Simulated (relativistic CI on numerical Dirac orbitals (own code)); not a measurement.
# Zn III (Zn²⁺): levels and lines

What are the lowest levels and the strongest lines of Zn²⁺? One CI run answers it; runs with one setting changed show what the result hangs on.

The numbers are computed with relativistic CI on numerical Dirac orbitals (own code) version 3 (Dirac-Coulomb-Breit CI, KLI orbitals optimised for each configuration, model QED (radiative potential, 1s self-energy scaled to tabulated hydrogen-like ionisation energies), valence Slater integrals scaled by 0.85, P86 correlation energy added to each configuration), except any that are marked as measured or tabulated.

**1. Starting point**

- ion: Zn²⁺ (Zn III)
- nuclear charge: 30
- electrons: 28
- isotope: A = 64
- first configuration typed: [Ar] 3d10

The outer shells:

first configuration typed
```
[Ar] core
3d [↑↓][↑↓][↑↓][↑↓][↑↓]
```

**2. Base run**

Settings, as recorded:

```ini
atom Zn  Z=30  charge=2  electrons=28
nucleus A=64  rms_radius_fm=3.9283
hamiltonian dirac-coulomb  breit=on  qed=on  c_scale=1
orbitals kli  potential=per-configuration
slater_scale 0.85
correlation p86
mixing on
configurations
  [Ar] 3d10
  [Ar] 3d9 4s
  [Ar] 3d9 4p
  [Ar] 3d8 4s2
  [Ar] 3d9 5s
  [Ar] 3d9 4d
  [Ar] 3d9 5p
  [Ar] 3d8 4s 4p
  [Ar] 3d9 4f
  [Ar] 3d9 6s
  [Ar] 3d9 5d
  [Ar] 3d9 6p
  [Ar] 3d9 5f
  [Ar] 3d9 5g
  [Ar] 3d9 6d
  [Ar] 3d9 6f
  [Ar] 3d8 4p2
  [Ar] 3d8 4s 5s
end
```

Started as:

```bash
$ python run_levels.py task.json out
```

task.json lists these runs, among others, and the program works through them in turn.

**4. Correlation estimate lda-sx**

The settings differ from step 2 so:

```diff
@@ -5,3 +5,3 @@
 slater_scale 0.85
-correlation p86
+correlation lda-sx
 mixing on
```

**5. No correlation estimate**

The settings differ from step 4 so:

```diff
@@ -5,3 +5,3 @@
 slater_scale 0.85
-correlation lda-sx
+correlation none
 mixing on
```

**6. Non-relativistic limit (c × 1000)**

The settings differ from step 5 so:

```diff
@@ -2,6 +2,6 @@
 nucleus A=64  rms_radius_fm=3.9283
-hamiltonian dirac-coulomb  breit=on  qed=on  c_scale=1
+hamiltonian dirac-coulomb  breit=off  qed=off  c_scale=1000
 orbitals kli  potential=per-configuration
 slater_scale 0.85
-correlation none
+correlation p86
 mixing on
```

(Steps that only read results are left out.)

Q: Predict the outcome of this session. Wanted: lowest level; first excitation; lowest level of the other parity; fastest E1 line; ionisation energy; mean error of paired levels.

As calculated:

| run | time | mean size of shift, levels followed (cm⁻¹) | lowest level | ionisation energy (eV) | mean error to measured (cm⁻¹) |
| --- | --- | --- | --- | --- | --- |
| main run | 1.6 s | 0 | 3d10 1S0 | 38.312 | 10588 |
| correlation estimate lda-sx | 1.6 s | 1093 | 3d10 1S0 | 38.778 | 7876 |
| no correlation estimate | 1.6 s | 5921 | 3d10 1S0 | 37.012 | - |
| non-relativistic limit (c × 1000) | 0.81 s | 4095 | 3d10 1S0 | - | - |

The measured ionisation energy (NIST) is 39.7233 eV.

```
                                                                        quantity                       value
                                                                    lowest level                    3d10 1S0
                                                                first excitation      3d9 4s 3D3, 71467 cm⁻¹
                                                lowest level of the other parity    3d9 4p 3P°2, 129647 cm⁻¹
                                                             levels in the model                         425
fastest E1 line (by rate) to the lowest level among the lowest 310 of 425 levels  71.63 nm, from 3d9 4p 1P°1
                                                               ionisation energy                   38.312 eV
                                              ionisation energy, measured (NIST)                  39.7233 eV
                                                     mean error of paired levels          10588 cm⁻¹ over 44
```

3d10 1S0 comes out lowest; its LS label holds 100 % and its jj label 100 %; over the low levels the means are 88 and 75 %, so LS coupling describes them better. Against the measured ionisation energy the result lies 3.6 % low. The largest mover is «no correlation estimate» (5921 cm⁻¹ on average). The run «correlation estimate lda-sx» comes nearer the measured levels than the main run (7876 against 10588 cm⁻¹). The scale of 0.85 was itself chosen against such measured levels. In a near-neutral ion this small CI can misplace whole configurations by 10,000 cm⁻¹ or more. Lifetimes count radiative decay inside the model alone.

**Sources of the measured values.**

NIST reports: ionisation energy of Zn²⁺ 39.7233 eV.

Timing: 4 timed runs behind this took 0.81 to 1.6 s of wall time each, on one thread (processor not recorded).
